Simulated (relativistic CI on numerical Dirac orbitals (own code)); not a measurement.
# Cm XXVI (Cm²⁵⁺): levels and lines, part 2 of 2

Aim: the low levels of Cm²⁵⁺, their labels and the strongest lines; further runs change one setting each.

Calculated with an in-house relativistic CI code, version 4; Dirac-Coulomb-Breit CI, KLI orbitals optimised for each configuration.

### Step 3. Slater integrals scaled by 0.9

Input settings:

```ini
atom Cm  Z=96  charge=25  electrons=71
nucleus A=247  rms_radius_fm=5.8153
hamiltonian dirac-coulomb  breit=on  qed=on  c_scale=1
orbitals kli  potential=per-configuration
slater_scale 0.9
correlation none
mixing on
configurations
  [Xe] 4f14 5d3
  [Xe] 4f14 5d2 5f
  [Kr] 4d10 4f14 5s2 5p5 5d4
  [Xe] 4f14 5d2 6s
  [Xe] 4f14 5d2 5g
  [Kr] 4d10 4f14 5s 5p6 5d4
  [Xe] 4f14 5d2 6p
  [Xe] 4f14 5d 5f 6s
  [Kr] 4d10 4f14 5s 5p6 5d3 5f
  [Xe] 4f14 5d 6s 6p
  [Xe] 4f14 5d 5f2
  [Xe] 4f14 5f3
  [Xe] 4f14 5f2 6s
  [Xe] 4f14 5f2 5g
  [Xe] 4f14 5f2 6p
  [Xe] 4f14 5d 6s2
  [Xe] 4f14 5f 6s2
  [Xe] 4f14 5g 6s2
  [Xe] 4f14 6s2 6p
  [Xe] 4f14 5d 5g2
  [Xe] 4f14 5f 5g2
  [Xe] 4f14 5g2 6s
  [Xe] 4f14 5g3
  [Xe] 4f14 5g2 6p
  [Kr] 4d10 4f14 5p6 5d5
  [Kr] 4d10 4f14 5p5 5d6
  [Xe] 4f14 5d 5f 6p
  [Xe] 4f14 5f 6s 6p
  [Xe] 4f14 5f 5g 6p
  [Xe] 4f14 5f 6p2
end
```

Result record:

```text
{
  "status": "converged",
  "levels [i, E_cm, J2, conf, term, w_term, w_jj]": [
    [0, 0, 3, "5s2 5p6 5d3", "4F", 0.4531, 0.9816],
    [1, 99917.488, 5, "5s2 5p6 5d3", "4F", 0.8222, 0.9884],
    [2, 110006.4, 3, "5s2 5p6 5d3", "4P", 0.3867, 0.9857],
    [3, 119441.44, 7, "5s2 5p6 5d3", "2G", 0.4844, 0.9665],
    [4, 119480.28, 1, "5s2 5p6 5d3", "4P", 0.5805, 0.9952],
    [5, 121020.1, 9, "5s2 5p6 5d3", "2H", 0.4538, 0.99],
    [6, 159610.62, 5, "5s2 5p6 5d3", "2D", 0.4195, 0.947],
    [7, 216494.59, 7, "5s2 5p6 5d3", "4F", 0.6495, 0.9813],
    [8, 226020.72, 9, "5s2 5p6 5d3", "4F", 0.5093, 0.9752],
    [9, 231579.72, 3, "5s2 5p6 5d3", "4P", 0.405, 0.993],
    [10, 236839.48, 1, "5s2 5p6 5d3", "2P", 0.5802, 0.9951],
    [11, 240007.55, 5, "5s2 5p6 5d3", "4P", 0.3863, 0.9476],
    [12, 244699.67, 11, "5s2 5p6 5d3", "2H", 0.9986, 0.9986],
    [13, 255413.01, 5, "5s2 5p6 5d3", "2D", 0.4481, 0.9748],
    [14, 258009.98, 7, "5s2 5p6 5d3", "2F", 0.7895, 0.983],
    [15, 290032.8, 3, "5s2 5p6 5d3", "2D", 0.7697, 0.9481],
    "... 184 more rows left out ..."
  ],
  "n_levels_all": 2447,
  "total_energy [Ha]": -31013.072509,
  "configurations [conf, odd, states, E_av_cm, breit_Ha, qed_Ha, corr_Ha]": [
    ["5s2 5p6 5d3", 0, 120, 222683, 43.86, 31.23, "-"],
    ["5s2 5p6 5d2 5f", 1, 630, 1.42624e+06, 43.84, 31.23, "-"],
    ["5s2 5p5 5d4", 1, 1260, 1.46197e+06, 43.83, 31.22, "-"],
    ["5s2 5p6 5d2 6s", 0, 90, 1.45062e+06, 43.86, 31.24, "-"],
    ["5s2 5p6 5d2 5g", 0, 810, 2.47405e+06, 43.84, 31.23, "-"],
    ["5s 5p6 5d4", 0, 420, 2.56921e+06, 43.83, 31.19, "-"],
    ["5s2 5p6 5d2 6p", 1, 270, 1.90343e+06, 43.86, 31.23, "-"],
    ["5s2 5p6 5d 5f 6s", 1, 280, 2.66506e+06, 43.84, 31.24, "-"],
    ["5s 5p6 5d3 5f", 1, 3360, 3.76609e+06, 43.82, 31.19, "-"],
    ["5s2 5p6 5d 6s 6p", 1, 120, 3.14393e+06, 43.86, 31.25, "-"],
    ["5s2 5p6 5d 5f2", 0, 910, 2.64128e+06, 43.83, 31.23, "-"],
    ["5s2 5p6 5f3", 1, 364, 3.86782e+06, 43.81, 31.23, "-"],
    ["5s2 5p6 5f2 6s", 0, 182, 3.89101e+06, 43.83, 31.24, "-"],
    ["5s2 5p6 5f2 5g", 0, 1638, 4.90308e+06, 43.81, 31.23, "-"],
    "... 16 more rows left out ..."
  ],
  "ionisation_energy [eV]": 688.826
}
```

Run time: 5.4 s. Hardware: 1 thread of AMD EPYC 7R43 (Zen 3), shared host.

How the levels moved (cm⁻¹, from the main run's lowest level): (levels that can't be paired are left out)

| level | main run | shift |
| --- | --- | --- |
| 5d3 4F5/2 | 98459 | +1458.5 |
| 5d3 [5d3/2^2 5d5/2] J=3/2 | 109791 | +215.1 |
| 5d3 [5d3/2^2 5d5/2] J=7/2 | 119826 | -385.0 |
| 5d3 [5d3/2^2 5d5/2] J=1/2 | 120083 | -602.9 |
| 5d3 [5d3/2^2 5d5/2] J=9/2 | 121982 | -961.6 |
| 5d3 [5d3/2^2 5d5/2] J=5/2 (ii) | 163685 | -4074.0 |
| 5d3 [5d3/2 5d5/2^2] J=7/2 | 215534 | +961.1 |
| 5d3 [5d3/2 5d5/2^2] J=9/2 | 225829 | +191.4 |
| 5d3 [5d3/2 5d5/2^2] J=3/2 | 231903 | -323.2 |
| 5d3 [5d3/2 5d5/2^2] J=1/2 | 237632 | -792.6 |
| 5d3 2H11/2 | 246688 | -1988.5 |

### Step 4. Non-relativistic limit (c × 1000)

Settings: those of step 3 with these lines changed.

```diff
@@ -2,5 +2,5 @@
 nucleus A=247  rms_radius_fm=5.8153
-hamiltonian dirac-coulomb  breit=on  qed=on  c_scale=1
+hamiltonian dirac-coulomb  breit=off  qed=off  c_scale=1000
 orbitals kli  potential=per-configuration
-slater_scale 0.9
+slater_scale 1
 correlation none
```

Result record:

```text
{
  "status": "converged",
  "levels [i, E_cm, J2, conf, term, w_term, w_jj]": [
    [0, 0, 3, "5s2 5p6 5d3", "4F", 0.9977, 0.3592],
    [1, 0.037994675, 5, "5s2 5p6 5d3", "4F", 0.9977, 0.7396],
    [2, 0.091187698, 7, "5s2 5p6 5d3", "4F", 0.9977, 0.7982],
    [3, 0.15957907, 9, "5s2 5p6 5d3", "4F", 0.9977, 0.4789],
    [4, 23859.448, 1, "5s2 5p6 5d3", "4P", 0.9955, 0.531],
    [5, 23859.471, 3, "5s2 5p6 5d3", "4P", 0.9955, 0.3929],
    [6, 23859.509, 5, "5s2 5p6 5d3", "4P", 0.9955, 0.6133],
    [7, 30275.191, 7, "5s2 5p6 5d3", "2G", 0.9969, 0.4984],
    [8, 30275.252, 9, "5s2 5p6 5d3", "2G", 0.9969, 0.4306],
    [9, 37051.879, 1, "5s2 5p6 5d3", "2P", 0.9959, 0.5312],
    [10, 37051.924, 3, "5s2 5p6 5d3", "2P", 0.9959, 0.478],
    [11, 39908.653, 3, "5s2 5p6 5d3", "2D", 0.9949, 0.3951],
    "... 188 more rows left out ..."
  ],
  "n_levels_all": 2447,
  "total_energy [Ha]": -28154.361343,
  "configurations [conf, odd, states, E_av_cm, breit_Ha, qed_Ha, corr_Ha]": [
    ["5s2 5p6 5d3", 0, 120, 43455.1, 0, 0, "-"],
    ["5s2 5p6 5d2 5f", 1, 630, 1.18985e+06, 0, 0, "-"],
    ["5s2 5p5 5d4", 1, 1260, 941815, 0, 0, "-"],
    ["5s2 5p6 5d2 6s", 0, 90, 1.65782e+06, 0, 0, "-"],
    ["5s2 5p6 5d2 5g", 0, 810, 2.26952e+06, 0, 0, "-"],
    ["5s 5p6 5d4", 0, 420, 1.48309e+06, 0, 0, "-"],
    ["5s2 5p6 5d2 6p", 1, 270, 1.8865e+06, 0, 0, "-"],
    ["5s2 5p6 5d 5f 6s", 1, 280, 2.81447e+06, 0, 0, "-"],
    ["5s 5p6 5d3 5f", 1, 3360, 2.62008e+06, 0, 0, "-"],
    ["5s2 5p6 5d 6s 6p", 1, 120, 3.51991e+06, 0, 0, "-"],
    ["5s2 5p6 5d 5f2", 0, 910, 2.34722e+06, 0, 0, "-"],
    ["5s2 5p6 5f3", 1, 364, 3.51558e+06, 0, 0, "-"],
    ["5s2 5p6 5f2 6s", 0, 182, 3.98212e+06, 0, 0, "-"],
    ["5s2 5p6 5f2 5g", 0, 1638, 4.58164e+06, 0, 0, "-"],
    "... 16 more rows left out ..."
  ]
}
```

Wall time 3.8 s (1 thread of AMD EPYC 7R43 (Zen 3), shared host).

How the levels moved (cm⁻¹, from the main run's lowest level): (levels that can't be paired are left out)

| level | main run | shift |
| --- | --- | --- |
| 5d3 4F5/2 | 98459 | -98459.0 |
| 5d3 [5d3/2^2 5d5/2] J=3/2 | 109791 | -85931.8 |
| 5d3 [5d3/2^2 5d5/2] J=1/2 | 120083 | -96223.7 |
| 5d3 [5d3/2 5d5/2^2] J=1/2 | 237632 | -200580.2 |
| 5d3 [5d3/2 5d5/2^2] J=5/2 | 241758 | -201849.4 |
| 5d3 2H11/2 | 246688 | -205426.2 |

### Step 5. The first configuration alone

Input settings:

```ini
atom Cm  Z=96  charge=25  electrons=71
nucleus A=247  rms_radius_fm=5.8153
hamiltonian dirac-coulomb  breit=on  qed=on  c_scale=1
orbitals kli  potential=per-configuration
slater_scale 1
correlation none
mixing on
configurations
  [Xe] 4f14 5d3
end
```

Result record:

```text
{
  "status": "converged",
  "levels [i, E_cm, J2, conf, term, w_term, w_jj]": [
    [0, 0, 3, "5d3", "4F", 0.4801, 0.9759],
    [1, 97018.804, 5, "5d3", "4F", 0.8367, 0.986],
    [2, 109934.71, 3, "5d3", "4P", 0.391, 0.9817],
    [3, 118970.13, 7, "5d3", "2G", 0.4761, 0.9568],
    [4, 120423.27, 9, "5d3", "2H", 0.4478, 0.9894],
    [5, 121236.82, 1, "5d3", "4P", 0.59, 0.9967],
    [6, 166466.78, 5, "5d3", "4P", 0.3938, 0.9273],
    [7, 214041.02, 7, "5d3", "4F", 0.6251, 0.9763],
    [8, 223938.04, 9, "5d3", "4F", 0.518, 0.9708],
    [9, 232895.45, 3, "5d3", "4P", 0.4089, 0.9932],
    [10, 239118.66, 1, "5d3", "2P", 0.59, 0.9967],
    [11, 243423.27, 5, "5d3", "2D", 0.39, 0.9274],
    "... 7 more rows left out ..."
  ],
  "n_levels_all": 19,
  "total_energy [Ha]": -31013.054562,
  "configurations [conf, odd, states, E_av_cm, breit_Ha, qed_Ha, corr_Ha]": [
    ["5d3", 0, 120, 218744, 43.86, 31.23, "-"]
  ]
}
```

It took 0.16 s on 1 thread of AMD EPYC 7R43 (Zen 3), shared host.

How the levels moved (cm⁻¹, from the main run's lowest level): (levels that can't be paired are left out)

| level | main run | shift |
| --- | --- | --- |
| 5d3 4F5/2 | 98459 | -1440.2 |
| 5d3 [5d3/2^2 5d5/2] J=3/2 | 109791 | +143.4 |
| 5d3 [5d3/2^2 5d5/2] J=7/2 | 119826 | -856.3 |
| 5d3 [5d3/2^2 5d5/2] J=1/2 | 120083 | +1153.7 |
| 5d3 [5d3/2^2 5d5/2] J=9/2 | 121982 | -1558.4 |
| 5d3 [5d3/2 5d5/2^2] J=7/2 | 215534 | -1492.5 |
| 5d3 [5d3/2 5d5/2^2] J=9/2 | 225829 | -1891.3 |
| 5d3 [5d3/2 5d5/2^2] J=3/2 | 231903 | +992.5 |
| 5d3 [5d3/2 5d5/2^2] J=1/2 | 237632 | +1486.6 |
| 5d3 [5d3/2 5d5/2^2] J=5/2 | 241758 | +1665.2 |
| 5d3 2H11/2 | 246688 | -1903.2 |

### Step 6. The runs side by side

This closing draws on all 2 parts.

| run | time | mean size of shift, levels followed (cm⁻¹) | lowest level | ionisation energy (eV) |
| --- | --- | --- | --- | --- |
| main run | 5.6 s | 0 | 5d3 [5d3/2^3] J=3/2 | 688.85 |
| Slater integrals scaled by 0.9 | 5.4 s | 1087 | 5d3 [5d3/2^3] J=3/2 | 688.83 |
| non-relativistic limit (c × 1000) | 3.8 s | 148078 | 5d3 4F3/2 | - |
| the first configuration alone | 0.16 s | 1326 | 5d3 [5d3/2^3] J=3/2 | - |

The tabulated theoretical ionisation energy (NIST) is 689 eV.

### Step 7. What came out

| quantity | value |
| --- | --- |
| lowest level | 5d3 [5d3/2^3] J=3/2 |
| first excitation | 5d3 4F5/2, 98459 cm⁻¹ |
| lowest level of the other parity | 5p5 5d4 [5p3/2^3 5d3/2^4] J=3/2°, 895949 cm⁻¹ |
| levels in the model | 2447 |
| fastest E1 line (by rate) to the lowest level among the lowest 200 of 2447 levels | 7.217 nm, from 5d2 5f [5d3/2^2 5f5/2] J=5/2° |
| ionisation energy | 688.85 eV |
| ionisation energy, tabulated theoretical (NIST) | 689 eV |

**Reading.** 5d3 [5d3/2^3] J=3/2 comes out lowest; its LS label holds 47 % and its jj label 98 %; over the low levels the means are 56 and 98 %, so jj coupling describes them better. The ionisation energy agrees with the tabulated theoretical value within its uncertainty of 4 eV. Of the changes tried, the run «non-relativistic limit (c × 1000)» moves the low levels most, by 148078 cm⁻¹ on average. Lifetimes count radiative decay inside the model alone.
